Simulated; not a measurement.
## MoPd: the effect of functional

MoPd:

```
CELL_PARAMETERS angstrom
1.38767 0.80117 4.64477
-1.38767 0.80117 4.64477
0.00000 -1.60234 4.64477
ATOMIC_POSITIONS crystal
Pd 0.50000 0.50000 0.50000
Mo 0.00000 0.00000 0.00000
```

The cell comes from a database or a generator and needn't be the stable form of this composition.

Alike in all runs:

* Program: an electronic-structure code
* Task: band structure
* Potentials or basis: all-electron LAPW, scalar-relativistic
* Basis error allowed: 0.001 eV/atom
* k mesh: 11 × 11 × 11
* Occupations: fermi-dirac, width 0.05 eV
* Spin: no spin polarisation

Q: One run gave: pressure -9.9 GPa. Which functional did it use?
A. PBEsol
B. PBE
C. LDA

A: A.

```csv
functional,cutoff,pressure (GPa)
PBE,262 eV (chosen from the basis error),-1.4
LDA,261 eV (chosen from the basis error),-14.9
PBEsol,262 eV (chosen from the basis error),-9.9
```

Cost: 3 timed runs behind this (inputs of 2 atoms) needed 2.1 to 2.3 min of wall time each, on one thread of Intel Xeon at 2.5 GHz (Skylake/Cascade Lake). The hosts were shared with other jobs. The program was a development build.
